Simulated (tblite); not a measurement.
# C5H8 (1,1-dimethylallene) at GFN1-xTB

What is the electronic atomisation energy of C5H8 (1,1-dimethylallene) at GFN1-xTB? 

Program for the calculation: tblite 0.8.0.

11 further runs of the same task are left out: 11 set aside as unsound or not needed.

**Experimental background.**

NIST CCCBDB quotes, for the gas: dipole moment 0.55 D.

How close the calculation comes is told below.

### 1 The system as given

C5H8: 13 atoms, total charge 0, spin state singlet. SMILES: `C=C=C(C)C`. The shape was relaxed beforehand at GFN1-xTB.

Bond lengths: C1–C2 1.300 Å, C2–C3 1.302 Å, C3–C4 1.511 Å, C3–C5 1.511 Å, C1–H6 1.084 Å, C1–H7 1.084 Å, C4–H8 1.092 Å, C4–H9 1.090 Å, C4–H10 1.092 Å, C5–H11 1.092 Å, C5–H12 1.092 Å, C5–H13 1.090 Å. Some angles: C1–C2–C3 180.0°, C2–C3–C4 122.0°, C2–C3–C5 122.0°, C4–C3–C5 116.0°, C2–C1–H6 122.4°, C2–C1–H7 122.4°, C3–C4–H8 110.2°, C3–C4–H9 110.7°, C3–C4–H10 110.2°, C3–C5–H11 110.2°.

### 2 Vibrational wavenumbers at GFN1-xTB

The input, input.xyz:

```xyz
13

C     -1.820235     0.665017    -1.415808
C     -0.834324     0.304960    -0.648866
C      0.153300    -0.055920     0.119304
C      0.839632     0.915664     1.050577
C      0.681285    -1.471327     0.132435
H     -2.854525     0.610175    -1.095352
H     -1.665968     1.041265    -2.420843
H      0.755397     0.570500     2.082960
H      0.391117     1.905669     0.972644
H      1.900475     0.988554     0.802853
H      0.588990    -1.897929     1.133212
H      1.737345    -1.481441    -0.144482
H      0.127500    -2.095186    -0.568617
```

The input, job.py:

```python
import json
import numpy as np
from tblite.interface import Calculator
from tblite.interface import symbols_to_numbers
from ase.data import atomic_masses

symbols = list(map(str, np.loadtxt("input.xyz", skiprows=2, usecols=0, dtype=str, ndmin=1)))
numbers = np.array(symbols_to_numbers(symbols))
positions = np.loadtxt("input.xyz", skiprows=2, usecols=(1, 2, 3), ndmin=2) / 0.5291772

calculator = Calculator("GFN1-xTB", numbers, positions, charge=0, uhf=0)
calculator.set("verbosity", 0)
calculator.set("accuracy", 0.01)
sp = calculator.singlepoint()
h = 0.005  # bohr
n = positions.size
H, D = np.zeros((n, n)), np.zeros((n, 3))
for a in range(n):
    g, d = [], []
    for sign in (1, -1):
        x = positions.ravel().copy()
        x[a] += sign * h
        calculator.update(x.reshape(-1, 3))
        y = calculator.singlepoint()
        g.append(y.get('gradient').ravel())
        d.append(y.get('dipole'))
    H[a], D[a] = (g[0] - g[1]) / (2 * h), (d[0] - d[1]) / (2 * h)
mass = np.repeat(atomic_masses[numbers], 3)
H = (H + H.T) / 2 / np.sqrt(np.outer(mass, mass))
# project out translations and rotations
com = positions - atomic_masses[numbers] @ positions / atomic_masses[numbers].sum()
T = [np.tile(v, len(numbers)) for v in np.eye(3)] + [np.cross(com, v).ravel() for v in np.eye(3)]
U, sv, _ = np.linalg.svd((np.array(T) * np.sqrt(mass)).T)
Q = U[:, (sv > 1e-3 * sv.max()).sum():]
w, V = np.linalg.eigh(Q.T @ H @ Q)
freq = np.sign(w) * np.sqrt(np.abs(w)) * 5140.487
inten = (((Q @ V).T / np.sqrt(mass)) @ D) ** 2
inten = inten.sum(axis=1) * 974.88
print(f"E = {sp.get('energy'):.8f} Eh, max gradient {np.abs(sp.get('gradient')).max():.2e} Eh/bohr")
print("mode   frequency/cm^-1   IR/(km/mol)")
for i, (v, s) in enumerate(zip(freq, inten), 1):
    print(f"{i:4d} {v:14.2f} {s:14.3f}")
zpe = freq[freq > 0].sum() / 2 / 219474.63
print(f"imaginary modes: {(freq < -10).sum()}, zero-point energy {zpe:.6f} Eh = {zpe * 2625.4996:.4f} kJ/mol")
out = {k: np.asarray(sp.get(k)).tolist() for k in ("energy", "gradient", "charges", "dipole", "orbital-energies", "orbital-occupations")}
out.update(symbols=symbols, positions=(positions * 0.529177210903).tolist(), frequencies=freq.tolist(), intensities=inten.tolist(), zpe=zpe)
json.dump(out, open("results.json", "w"))
```

Launch:

```sh
python job.py
```

Standard output:

```text
E = -14.82224939 Eh, max gradient 2.79e-05 Eh/bohr
mode   frequency/cm^-1   IR/(km/mol)
   1         108.52          0.000
   2         128.08          0.612
   3         153.80          0.368
   4         239.33          3.665
   5         323.33          0.827
   6         382.78          1.726
   7         539.44          0.003
   8         591.95          0.000
   9         771.34          4.362
  10         833.91         42.113
  11         965.87          1.785
  12         966.66          1.554
  13         981.10          0.000
  14        1012.56         15.969
  15        1063.89         19.984
  16        1204.68         11.736
  17        1309.47         21.086
  18        1375.45         21.184
  19        1380.89          3.631
  20        1442.61         47.312
  21        1460.52          0.000
  22        1465.58         16.973
  23        1466.40          5.887
  24        1483.29          1.642
  25        2088.13         62.365
  26        3020.45          9.981
  27        3021.49         25.754
  28        3052.97          0.193
  29        3053.03         27.008
  30        3075.28         13.226
  31        3080.92         12.451
  32        3082.41         17.245
  33        3100.64          5.802
imaginary modes: 0, zero-point energy 0.109869 Eh = 288.4602 kJ/mol
```

Wall time 0.56 s (1 thread of Arm Neoverse V1, shared host).

### 3 The C atom: a single-point energy at GFN1-xTB

The input, xtb_job.py:

```python
# GFN1-xTB single point
import json
import numpy as np
from tblite.interface import Calculator
from tblite.interface import symbols_to_numbers

geometry = """
C      0.000000     0.000000     0.000000
"""
lines = [l.split() for l in geometry.strip().splitlines()]
symbols = [l[0] for l in lines]
numbers = np.array(symbols_to_numbers(symbols))
positions = np.array([l[1:4] for l in lines], float) / 0.5291772

xtb = Calculator("GFN1-xTB", numbers, positions, charge=0, uhf=2)
xtb.set("accuracy", 0.1)
xtb.add("spin-polarization", 1.0)
sp = xtb.singlepoint()

print(f"Energy: {sp.get('energy') * 27.211386:.8f} eV")
eps = np.atleast_2d(sp.get("orbital-energies")) * 27.211386
occ = np.atleast_2d(sp.get("orbital-occupations"))
filled = occ.sum(axis=0) if eps.shape[0] == 1 else occ[0]
homo = np.nonzero(filled > 0.5)[0].max()
print("  MO   occupation   energy/eV")
for i in range(max(0, homo - 4), min(eps.shape[1], homo + 5)):
    print(f"{i + 1:4d} {filled[i]:10.4f} {eps[0, i]:12.4f}")
mu = sp.get("dipole") * 2.541746
print(f"dipole: {np.linalg.norm(mu):.4f} D, components " + " ".join(f"{c:.4f}" for c in mu))
q = sp.get("charges")
print("Charges:", " ".join(f"{s}{i + 1}={c:+.4f}" for i, (s, c) in enumerate(zip(symbols, q))))
out = {k: np.asarray(sp.get(k)).tolist() for k in ("energy", "gradient", "charges", "dipole", "orbital-energies", "orbital-occupations")}
out.update(symbols=symbols, positions=(positions * 0.529177210903).tolist())
json.dump(out, open("results.json", "w"))
```

Launch:

```sh
python xtb_job.py
```

Standard output:

```text
------------------------------------------------------------
  cycle        total energy    energy error   density error
------------------------------------------------------------
      1     -1.784671808014  -1.7846718E+00   1.0000000E+00
      2     -1.784671808014   0.0000000E+00   6.0000000E-01
      3     -1.784671808014   0.0000000E+00   3.5996400E-05
      4     -1.784671808014   0.0000000E+00   1.1191048E-13
------------------------------------------------------------

 total:                                   0.001 sec
Energy: -48.56339345 eV
  MO   occupation   energy/eV
   1     1.0000     -14.9491
   2     0.6667     -11.2868
   3     0.6667     -11.2868
   4     0.6667     -11.2868
dipole: 0.0000 D, components 0.0000 0.0000 0.0000
Charges: C1=+0.0000
```


### 4 The H atom: a single-point energy at GFN1-xTB

The input, input.xyz:

```xyz
1

H      0.000000     0.000000     0.000000
```

The input, script.py:

```python
import json
import numpy as np
from ase.io import read
from tblite.ase import TBLite
from ase.units import Debye

atoms = read("input.xyz")
start = atoms.get_positions()

atoms.calc = TBLite(
    method="GFN1-xTB",
    multiplicity=2,
    accuracy=0.1,
    spin_polarization=1.0,
)
print(f"Potential energy: {atoms.get_potential_energy():.6f} eV")
print(f"Dipole: {np.linalg.norm(atoms.get_dipole_moment()) / Debye:.4f} D")
print("Charges:", np.round(atoms.get_charges(), 4))
json.dump(dict(energy=atoms.get_potential_energy(), forces=atoms.get_forces().tolist(), dipole=atoms.get_dipole_moment().tolist(), charges=atoms.get_charges().tolist(),
               symbols=atoms.get_chemical_symbols(), start=start.tolist(), final=atoms.positions.tolist()), open("results.json", "w"))
```

Run the same way, it converges to -0.43724 Eh (log not shown).

### 5 Outcome

Level: GFN1-xTB.

| quantity | value |
| --- | --- |
| molecule: total energy | -14.82225 Eh |
| molecule: dipole moment | 0.55 D |
| molecule: HOMO energy | -11.19 eV |
| molecule: LUMO energy | -6.22 eV |
| molecule: HOMO–LUMO gap | 4.97 eV |
| molecule: largest force on an atom | 0.002 eV/Å |
| molecule: lowest harmonic wavenumber | 109 cm⁻¹ |
| molecule: highest harmonic wavenumber | 3101 cm⁻¹ |
| molecule: zero-point energy | 288.5 kJ/mol |
| C atom: total energy | -1.78467 Eh |
| C atom: dipole moment | 0.00 D |
| C atom: HOMO energy (as the program lists it) | -11.29 eV |
| C atom: largest force on an atom | 0.000 eV/Å |
| H atom: total energy | -0.43724 Eh |
| H atom: dipole moment | 0.00 D |
| H atom: largest force on an atom | 0.000 eV/Å |
| electronic atomisation energy | 65.333 eV |

Taking the molecule apart into free atoms costs 65.33 eV (6304 kJ/mol), before zero-point energy and without spin-orbit coupling. Tight-binding and semi-empirical models aren't fitted to free atoms, so this value can be far from the true one. All 33 modes (molecule) are real, so the shape is a minimum at this level. Mulliken charges (molecule) run from -0.09 on C1 to +0.04 on H7. Experiment gives 0.55 D for the dipole moment (NIST CCCBDB), so the computed value is within 0.01 D.
